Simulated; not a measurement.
# CaGaSiH: what changed settings do

Aim: change settings of a sound input for CaGaSiH at random, sound and unsound, see how each run ends, and step back from each failure until it runs.

Program: an electronic-structure code. Level of theory: DFT PBE, scalar-relativistic, plane waves, PAW for the reference; the trials change it, as their inputs show. These are calculated values, not measurements.

6 further runs of the same task are left out: 3 that didn't finish, 3 set aside as unsound or not needed.

## 1. The structure to begin with

Symmetry: P3m1, No. 156, trigonal system. Conventional cell: a = 4.091 Å, b = 4.091 Å, c = 4.763 Å, α = 90.00°, β = 90.00°, γ = 120.00°. Around Ca (site symmetry 3m) lie 3 H at 2.39 Å. Around Ga (site symmetry 3m) lie 1 H at 1.75 Å and 3 Si at 2.43 Å. Si (site symmetry 3m) is surrounded by 3 Ga at 2.43 Å. H (site symmetry 3m) is surrounded by 1 Ga at 1.75 Å and 3 Ca at 2.39 Å.

Structure file:

```xyz
4
Lattice="4.0911 0.0000 0.0000 -2.0456 3.5430 0.0000 0.0000 0.0000 4.7628" Properties=species:S:1:pos:R:3 pbc="T T T"
Ca    0.0000    2.3620    0.0000
Ga    0.0000    0.0000    2.6519
Si    2.0456    1.1810    2.0656
H     0.0000    0.0000    4.4056
```

Source of the structure: the Crystallography Open Database. It is taken as it stands there.

## 2. The reference input

Input file input.yaml:

```yaml
crystal:
  lattice:
    - [4.0911015028, 0.0, 0.0]
    - [-2.0455507514, 3.5429978309, 0.0]
    - [0.0, 0.0, 4.7628]
  atoms:
    - { symbol: Ca, position: [0.3333333333, 0.6666666667, 0.0] }
    - { symbol: Ga, position: [0.0, 0.0, 0.5568] }
    - { symbol: Si, position: [0.6666666667, 0.3333333333, 0.4337] }
    - { symbol: H, position: [0.0, 0.0, 0.925] }
basis:
  ecutwfc: 420
kpoints:
  mp_grid: { grid: [6, 6, 4] }
hamiltonian:
  xc: pbe
scf:
  occupations: { method: gaussian, width: 0.1 }
output:
  forces: true
  stress: true
  eigenvalues: true
```

It was run beforehand and gave: -1563.2630 eV/atom at zero smearing, pressure 0.10 GPa, largest force 0.036 eV/Å, gap on the mesh 0.26 eV, in 7 SCF cycles and 8.8 s.

Settings here are deliberately varied, not converged. Energies are extrapolated to zero smearing. Many trials also carry a cap on SCF cycles, which stays when other changes are undone.

## 3. Trial 1

input.yaml: that of step 2 with these lines changed.

```diff
@@ -10,8 +10,10 @@
     - { symbol: H, position: [0.0, 0.0, 0.925] }
+total_charge: 0.5
 basis:
   ecutwfc: 420
+  ecutrho_ratio: 5
 kpoints:
-  mp_grid: { grid: [6, 6, 4] }
+  mp_grid: { grid: [3, 3, 1] }
 hamiltonian:
-  xc: pbe
+  xc: pbesol
 scf:
```

Started as:

```bash
> dft run input.yaml --threads 1 --pin off --max-ram 1331MiB --backend cpu --events-out ev --progress --plain --runs-dir out
```

Output (excerpt; [...] marks lines left out):

```text
[...]
SCF converged after 8 iterations
Free energy (F): -6177.762099 eV
[...]
E sigma→0 (E₀):  -6177.754673 eV
Entropy (-TS):   -0.014853 eV (-3.713 meV/atom)
Fermi energy:    7.059408 eV
[...]
--- Forces (eV/Å), atoms counted from 1 ---
  atom   1  Ca     0.00000000     0.00000000    -0.01725394
  atom   2  Ga     0.00000000     0.00000000     0.60225142
  atom   3  Si     0.00000000     0.00000000    -0.34622477
  atom   4  H      0.00000000     0.00000000    -0.23873287
[...]
--- Stress (GPa, compression-positive) ---
       -2.684052       0.000000       0.000000
        0.000000      -2.684052       0.000000
        0.000000       0.000000      22.549362
  P = ⅓ Tr σ = 5.7271 GPa (57.271 kbar)
--- Band table (eV) ---
  k-point 0: bands = ["-33.0420", "-14.1672", "-14.1350", "-14.1350", "-7.0822", "-7.0744", "-7.0744", "-6.9963", "-6.9963", "-2.6718", "3.4949", "5.7512", "7.1506", "7.1506", "9.0150", "10.9053", "10.9053", "11.5495"]
[...]
```

Wall time 4.3 s (1 thread of an x86-64 CPU, shared host); peak memory 0.33 GiB.

The run converges in 8 SCF iterations on 3 irreducible k-points: pressure 5.73 GPa (with the neutralising background of the charged cell), largest force 0.602 eV/Å, no gap on the mesh.

## 4. Trial 2

input.yaml: that of step 2 with these lines changed.

```diff
@@ -11,9 +11,11 @@
 basis:
-  ecutwfc: 420
+  ecutwfc: "20 Ry"
 kpoints:
-  mp_grid: { grid: [6, 6, 4] }
+  mp_grid: { kspacing: 0.57 }
 hamiltonian:
   xc: pbe
+  hubbard: { sites: [{ species: Ga, l: d, u_eff: 4.8 }] }
 scf:
   occupations: { method: gaussian, width: 0.1 }
+  convergence: { dr2_threshold: "1e-6 eV" }
 output:
@@ -22 +24,4 @@
   eigenvalues: true
+magnetization:
+  spin_polarized: true
+  initial_magnetization: 1.0
```

Started as:

```bash
> dft run input.yaml --threads 1 --pin off --max-ram 1331MiB --backend cpu --events-out ev --progress --plain --runs-dir out
```

Output (excerpt; [...] marks lines left out):

```text
Warning: basis.ecutwfc = 272.11386245988 eV is below the records' recommended 420 eV, and the density's cutoff is lower with it unless basis.ecutrho_ratio is high enough to keep the records' density cutoff: compare with a run at a higher cutoff
Warning: scf.convergence.dr2_threshold = 1e-6 eV is looser than this run's default, which is 1e-7 eV or tighter. The error in the forces grows as the threshold's square root, so leave the key out unless less accurate forces are enough
Warning: output.stress: scf.convergence.dr2_threshold = 1e-6 eV is looser than the 4e-10 eV advised for a printed stress (1e-10 eV for each atom of the cell: 4). What an SCF threshold leaves in a stress goes as its square root, and in the free energy as the threshold itself, and one [...]
Warning: RAYON_NUM_THREADS=1 ignored (pool sized by the plan → 1); use --threads N
Ca: projections on atomic orbitals take those of the free atom [Ne] 3s2 3p6 4s2, of charge +0.00 (hamiltonian.pseudopotentials.projection_atoms); the dataset's partial waves leave at most 2.9e-7 of an orbital's norm unspanned inside its sphere
Ga: projections on atomic orbitals take those of the free atom [Ar] 3d10 4s2 4p1, of charge +0.00 (hamiltonian.pseudopotentials.projection_atoms); the dataset's partial waves leave at most 1.1e-6 of an orbital's norm unspanned inside its sphere
[...]
WARN: the starting moments were not kept: the SCF closed with an absolute magnetisation of 2.0e-6 μB, where they sum to 1 μB in size (4 sites). That is at most 0.1 of that sum. Measured as dr2_m measures the in/out step, that magnetisation stands 2.8e-13 eV from none, at or under the [...]
SCF converged after 15 iterations
Magnetization: -0.0000 μB (14.0000 up, 14.0000 down)
Absolute magnetization: 0.0000 μB (∫|ρ↑−ρ↓|, with the PAW one-centre terms)
Spin contamination: 0.0000 ħ² per cell (⟨S²⟩ above its minimum at these occupations)
Per-site moments (μB) at R_I (Å): [(-2.280311098380689e-8, 0.9854033731853864), (-2.4593738413540766e-8, 0.7233859710000001), (3.6118367398833794e-7, 1.00389192486077), (-2.392065599347289e-8, 0.7233859710000001)]
Free energy (F): -6252.324383 eV
[...]
E sigma→0 (E₀):  -6252.324383 eV
Entropy (-TS):   -0.000000 eV (-0.000 meV/atom)
Fermi energy:    7.929777 eV
[...]
--- Forces (eV/Å), atoms counted from 1 ---
  atom   1  Ca     0.00000000     0.00000000    -0.02217184
  atom   2  Ga     0.00000000     0.00000000    -0.07388514
  atom   3  Si     0.00000000     0.00000000    -0.04372569
  atom   4  H     -0.00000000     0.00000000     0.13978479
[...]
--- Stress (GPa, compression-positive) ---
        0.730689       0.000000       0.000000
        0.000000       0.730689       0.000000
        0.000000       0.000000      -0.101162
  P = ⅓ Tr σ = 0.4534 GPa (4.534 kbar)
--- Band table (eV; the first three rows and the last of 18) ---
  k-point 0 ↑: bands = ["-33.3957", "-14.4647", "-14.3400", "-14.3400", "-9.8454", "-9.7988", "-9.7988", "-9.7669", "-9.7669", "-2.6472", "3.2728", "5.7513", "7.2153", "7.2153", "9.0816", "10.9022", "10.9022", "11.4885", "11.4885"]
[...]
Occupation matrices written to <dir>
```

Run time: 21 s. Hardware: 1 thread of an x86-64 CPU, shared host; peak memory 0.35 GiB.

It warns that the cutoff lies under the recommended one; that the SCF threshold is loose for the forces; that the starting moments were lost; that the typed SCF threshold is loose for the stress. Under a U the state reached may not be the lowest.

## 5. Trial 3

Input file input.yaml:

```yaml
crystal:
  lattice:
    - [4.0911015028, 0.0, 0.0]
    - [-2.0455507514, 3.5429978309, 0.0]
    - [0.0, 0.0, 4.7628]
  atoms:
    - { symbol: Ca, position: [0.3333333333, 0.6666666667, 0.0] }
    - { symbol: Ga, position: [0.0, 0.0, 0.5568] }
    - { symbol: Si, position: [0.6666666667, 0.3333333333, 0.4337] }
    - { symbol: H, position: [0.0, 0.0, 0.925], spin: 0.1 }
basis:
  ecutwfc: 420
kpoints:
  mp_grid: { grid: [3, 3, 2] }
hamiltonian:
  xc: pbe
scf:
  occupations: { method: cold, width: 2.0 }
  lower_state_search: "off"
  max_iter: 67
output:
  forces: true
  stress: true
  eigenvalues: true
  populations: true
magnetization:
  spin_polarized: true
```

Started as:

```bash
> dft run input.yaml --threads 1 --pin off --max-ram 1331MiB --backend cpu --events-out ev --progress --plain --runs-dir out
```

Output (excerpt; [...] marks lines left out):

```text
Warning: RAYON_NUM_THREADS=1 ignored (pool sized by the plan → 1); use --threads N
band count auto-derived: 23 (N_el = 28.0; filled up to band 14; 19 by the electrons, moments and atoms)
[...]
Pseudopotentials: kind: paw
Pseudopotential: Ca, paw, valence charge 10, recommended cutoff 420 eV (normal), Ca.paw
Pseudopotential: Ga, paw, valence charge 13, recommended cutoff 420 eV (normal), Ga.paw
Pseudopotential: Si, paw, valence charge 4, recommended cutoff 420 eV (normal), Si.paw
Pseudopotential: H, paw, valence charge 1, recommended cutoff 420 eV (normal), H.paw
Functional definition: PBE
[...]
Crystal: 4 atoms, lattice volume = 69.036 Å³
Basis set: ecut = 420 eV, 1347 PW (Γ), exchange–correlation on 60×60×64 points (8 copies of the dense FFT grid, shifted against one another)
Bands: 23, of which v1, the nominal top of the filled ones, is band 14 counted from 1 (13 counted from 0)
Symmetry: 6 space group operations
Space group: P3m1 (ITA 156), of the structure as read, at distance tolerance 4.1e-5 Å
[...]
WARN: the starting moments were not kept: the SCF closed with an absolute magnetisation of 5.6e-6 μB, where they sum to 0.1 μB in size (1 site). That is at most 0.1 of that sum. Measured as dr2_m measures the in/out step, that magnetisation stands 4.7e-12 eV from none, at or under the [...]
Free energy (F): -6252.415231 eV
[...]
E sigma→0 (E₀):  -6252.431121 eV
Entropy (-TS):   0.047671 eV (11.918 meV/atom)
Fermi energy:    7.884567 eV
Step filling:    the computed levels leave a gap of 0.5386 eV = 0.3 smearing widths at the electron count; against every level under it full and every level over it empty, smearing changes F+E_penalty+E_count by +290.370 meV and its σ→0 estimate by +274.480 meV
[...]
--- Forces (eV/Å), atoms counted from 1 ---
  atom   1  Ca     0.00000000     0.00000000     0.08878303
  atom   2  Ga     0.00000000     0.00000000    -0.07611340
  atom   3  Si     0.00000000     0.00000000    -0.00940176
  atom   4  H      0.00000000     0.00000000    -0.00326958
[...]
--- Stress (GPa, compression-positive) ---
        0.621198       0.000000       0.000000
        0.000000       0.621198       0.000000
        0.000000       0.000000       1.169465
  P = ⅓ Tr σ = 0.8040 GPa (8.040 kbar)
--- Band table (eV; the first three rows and the last of 12) ---
[... band rows left out ...]
[...]
--- Löwdin populations: 4 sites ---
  site symbol       q [e]    m [muB]
     0     Ca      8.2690     0.0000
     1     Ga     13.5301     0.0000
     2     Si      4.5499    -0.0000
     3      H      1.3016    -0.0000
  spilling = 0.012480 (of n_electrons = 28.000000)
```

Run time: 8.2 s. Hardware: 1 thread of an x86-64 CPU, shared host; peak memory 0.34 GiB.

It warns that the starting moments were lost; that the state wasn't tested for a lower one.

## 6. Trial 4

input.yaml: that of step 2 with these lines changed.

```diff
@@ -12,8 +12,11 @@
   ecutwfc: 420
+  ecutrho_ratio: 8
 kpoints:
-  mp_grid: { grid: [6, 6, 4] }
+  mp_grid: { grid: [3, 3, 1] }
 hamiltonian:
   xc: pbe
+  dispersion: rvv10
 scf:
   occupations: { method: gaussian, width: 0.1 }
+  max_iter: 93
 output:
```

Started as:

```bash
> dft run input.yaml --threads 1 --pin off --max-ram 1331MiB --backend cpu --events-out ev --progress --plain --runs-dir out
```

Output:

```text
Error: inconsistent input (hamiltonian.dispersion, hamiltonian.xc): `dispersion: rvv10` has no transferable b for PBE exchange — Sabatini et al. (2013) fitted b=6.3 to rPW86, and the PBE refits of Peng & Perdew (2017) are task-dependent (b=6.6 S22 / b=10.0 layered). Use `xc: {exchange: rpw86, correlation: pbe}` for the original rVV10 or `xc: r2scan` for the r²SCAN+rVV10 pairing
```

Run time: 0.07 s. Hardware: 1 thread, shared host; peak memory 0.05 GiB.

The program refuses the input.

## 7. Trial 4, with the dispersion correction set back

input.yaml: that of step 6 with these lines changed.

```diff
@@ -17,3 +17,2 @@
   xc: pbe
-  dispersion: rvv10
 scf:
```

Started as:

```bash
> dft run input.yaml --threads 1 --pin off --max-ram 1331MiB --backend cpu --events-out ev --progress --plain --runs-dir out
```

Output (excerpt; [...] marks lines left out):

```text
Warning: RAYON_NUM_THREADS=1 ignored (pool sized by the plan → 1); use --threads N
[...]
Pseudopotentials: kind: paw
Pseudopotential: Ca, paw, valence charge 10, recommended cutoff 420 eV (normal), Ca.paw
Pseudopotential: Ga, paw, valence charge 13, recommended cutoff 420 eV (normal), Ga.paw
Pseudopotential: Si, paw, valence charge 4, recommended cutoff 420 eV (normal), Si.paw
Pseudopotential: H, paw, valence charge 1, recommended cutoff 420 eV (normal), H.paw
Functional definition: PBE
[...]
Crystal: 4 atoms, lattice volume = 69.036 Å³
Basis set: ecut = 420 eV, 1347 PW (Γ), exchange–correlation on 80×80×96 points (8 copies of the dense FFT grid, shifted against one another)
Bands: 18, of which v1, the nominal top of the filled ones, is band 14 counted from 1 (13 counted from 0)
Symmetry: 6 space group operations
Space group: P3m1 (ITA 156), of the structure as read, at distance tolerance 4.1e-5 Å
[...]
SCF iter   7: F=-6251.541511 eV  HF=-6251.541511 eV  |F-HF|=1.60e-7  |Δ(HF+E_count)|=   3.29e-6  Δρ=1.16e-5  dr2=7.80e-8  ethr=3.57e-10  ⟨swp⟩=4.0  Hψ=297  notcnv=0
[...]
SCF converged after 7 iterations
Free energy (F): -6251.541511 eV
[...]
E sigma→0 (E₀):  -6251.541511 eV
Fermi energy:    7.921742 eV
[...]
--- Forces (eV/Å), atoms counted from 1 ---
  atom   1  Ca     0.00000000     0.00000000     0.01978448
  atom   2  Ga     0.00000000     0.00000000     0.33452222
  atom   3  Si     0.00000000     0.00000000    -0.19708314
  atom   4  H      0.00000000     0.00000000    -0.15714237
[...]
--- Stress (GPa, compression-positive) ---
       -4.221697       0.000000       0.000000
        0.000000      -4.221697       0.000000
        0.000000       0.000000      15.679357
  P = ⅓ Tr σ = 2.4120 GPa (24.120 kbar)
--- Band table (eV) ---
  k-point 0: bands = ["-33.3349", "-14.3725", "-14.3273", "-14.3273", "-6.8903", "-6.8331", "-6.8331", "-6.7836", "-6.7836", "-2.5380", "3.4271", "5.7797", "7.3011", "7.3011", "9.1575", "11.0097", "11.0097", "11.4818"]
[...]
```

It took 3.4 s on 1 thread of an x86-64 CPU, shared host; peak memory 0.37 GiB.

The run converges in 7 SCF iterations on 3 irreducible k-points: energy 378 meV per atom above the reference, pressure 2.41 GPa, largest force 0.335 eV/Å, gap between the k-points 1.24 eV.

## 8. Trial 5

Input file input.yaml:

```yaml
crystal:
  lattice:
    - [-2.0455507514, 3.5429978309, 0.0]
    - [4.0911015028, 0.0, 0.0]
    - [0.0, 0.0, 4.7628]
  atoms:
    - { symbol: Ca, position: [0.6666666667, 0.3333333333, 0.0] }
    - { symbol: Ga, position: [0.0, 0.0, 0.5568] }
    - { symbol: Si, position: [0.3333333333, 0.6666666667, 0.4337] }
    - { symbol: H, position: [0.0, 0.0, 0.925] }
  symmetry: { detect: true }
basis:
  ecutwfc: "16 Ry"
  ecutrho_ratio: 2
kpoints:
  mp_grid: { grid: [3, 3, 1] }
hamiltonian:
  xc: pbe
scf:
  occupations: { method: fixed }
  mixing: { algorithm: broyden, ndim: 6 }
  convergence: { dr2_threshold: -1.0e-06 }
  self_checks: high
  max_iter: 91
output:
  forces: true
  stress: true
  eigenvalues: true
```

Started as:

```bash
> dft run input.yaml --threads 1 --pin off --max-ram 1331MiB --backend cpu --events-out ev --progress --plain --runs-dir out
```

Output:

```text
Error: invalid value for `scf.convergence.dr2_threshold`: must be finite and > 0; got -0.000001 eV
```

Run time: 0.07 s. Hardware: 1 thread, shared host; peak memory 0.05 GiB.

The program refuses the input.

## 9. Trial 5, with the SCF limits set back

input.yaml: that of step 8 with these lines changed.

```diff
@@ -21,3 +21,2 @@
   mixing: { algorithm: broyden, ndim: 6 }
-  convergence: { dr2_threshold: -1.0e-06 }
   self_checks: high
```

Started as:

```bash
> dft run input.yaml --threads 1 --pin off --max-ram 1331MiB --backend cpu --events-out ev --progress --plain --runs-dir out
```

Output (excerpt; [...] marks lines left out):

```text
Warning: basis.ecutwfc = 217.691089967904 eV is below the records' recommended 420 eV, and the density's cutoff is lower with it unless basis.ecutrho_ratio is high enough to keep the records' density cutoff: compare with a run at a higher cutoff
Warning: basis.ecutrho_ratio = 2 (ecutrho = 435.382179935808 eV) is below the records' recommended 1680 eV
settings of this run that can trade accuracy for cost: basis.ecutrho_ratio < 4. Do not mix this run's numbers with those of runs without the same settings; the input reference describes each key
Warning: RAYON_NUM_THREADS=1 ignored (pool sized by the plan → 1); use --threads N
[...]
Pseudopotentials: kind: paw
Pseudopotential: Ca, paw, valence charge 10, recommended cutoff 420 eV (normal), Ca.paw
Pseudopotential: Ga, paw, valence charge 13, recommended cutoff 420 eV (normal), Ga.paw
Pseudopotential: Si, paw, valence charge 4, recommended cutoff 420 eV (normal), Si.paw
Pseudopotential: H, paw, valence charge 1, recommended cutoff 420 eV (normal), H.paw
Functional definition: PBE
[...]
SCF converged after 9 iterations
Stability not checked: this state was not tested for a lower state beside it, because the mixer in use, unlike msr1, does not test its closes by its own steps (another_mixer; see scf.mixing.algorithm and scf.lower_state_search)
Free energy (F): -6247.971130 eV
[...]
E sigma→0 (E₀):  -6247.971130 eV
Fermi energy:    7.332410 eV
[...]
--- Forces (eV/Å), atoms counted from 1 ---
  atom   1  Ca     0.00000000     0.00000000    -0.02490945
  atom   2  Ga     0.00000000    -0.00000000     0.23492720
  atom   3  Si     0.00000000     0.00000000    -0.27298655
  atom   4  H      0.00000000    -0.00000000     0.06372652
[...]
--- Stress (GPa, compression-positive) ---
       11.121593       0.000000       0.000000
        0.000000      11.121593      -0.000000
        0.000000       0.000000      30.941666
  P = ⅓ Tr σ = 17.7283 GPa (177.283 kbar)
--- Band table (eV) ---
  k-point 0: bands = ["-33.6140", "-14.6365", "-14.5549", "-14.5549", "-9.7276", "-9.7276", "-9.6761", "-9.5382", "-9.5382", "-2.5311", "3.4251", "5.7772", "7.3324", "7.3324", "9.1584", "11.0776", "11.0776", "11.5941"]
[...]
settings of this run that can trade accuracy for cost: basis.ecutrho_ratio < 4. Do not mix this run's numbers with those of runs without the same settings; the input reference describes each key
```

Wall time 2.8 s (1 thread of an x86-64 CPU, shared host); peak memory 0.29 GiB.

The run converges in 9 SCF iterations on 3 irreducible k-points: energy 1.27 eV per atom above the reference, pressure 17.73 GPa, largest force 0.273 eV/Å, gap between the k-points 1.26 eV. It warns that the cutoff lies under the recommended one.

## 10. The trials side by side

| trial | keys drawn | first outcome | set back | last run, energy against the reference (per atom) | its CPU time |
| --- | --- | --- | --- | --- | --- |
| 1 | the charge, the k-points, the density cutoff, the functional | converged | none | n/a | 2.8 s |
| 2 | the Hubbard term, the wavefunction cutoff, the SCF limits, the k-points, the spin settings | converged | none | n/a | 15 s |
| 3 | the k-points, the occupations, the spin settings | converged | none | 155 meV | 6.8 s |
| 4 | the dispersion correction, the k-points, the density cutoff | refused | the dispersion correction | 378 meV | 2.8 s |
| 5 | the structure, the wavefunction cutoff, the SCF limits, the k-points, the mixing, the occupations, the density cutoff, the search for lower states, the symmetry keys | refused | the SCF limits | 1.27 eV | 1.6 s |

Of the 5 drawn inputs in this table 3 converged at once. Energies (at zero smearing) are compared only where functional, U, dispersion, potentials, charge, fields and number of atoms are the reference's. The inputs are trials, many of them unsound on purpose. Their numbers show the effect of the settings and aren't properties of the material.
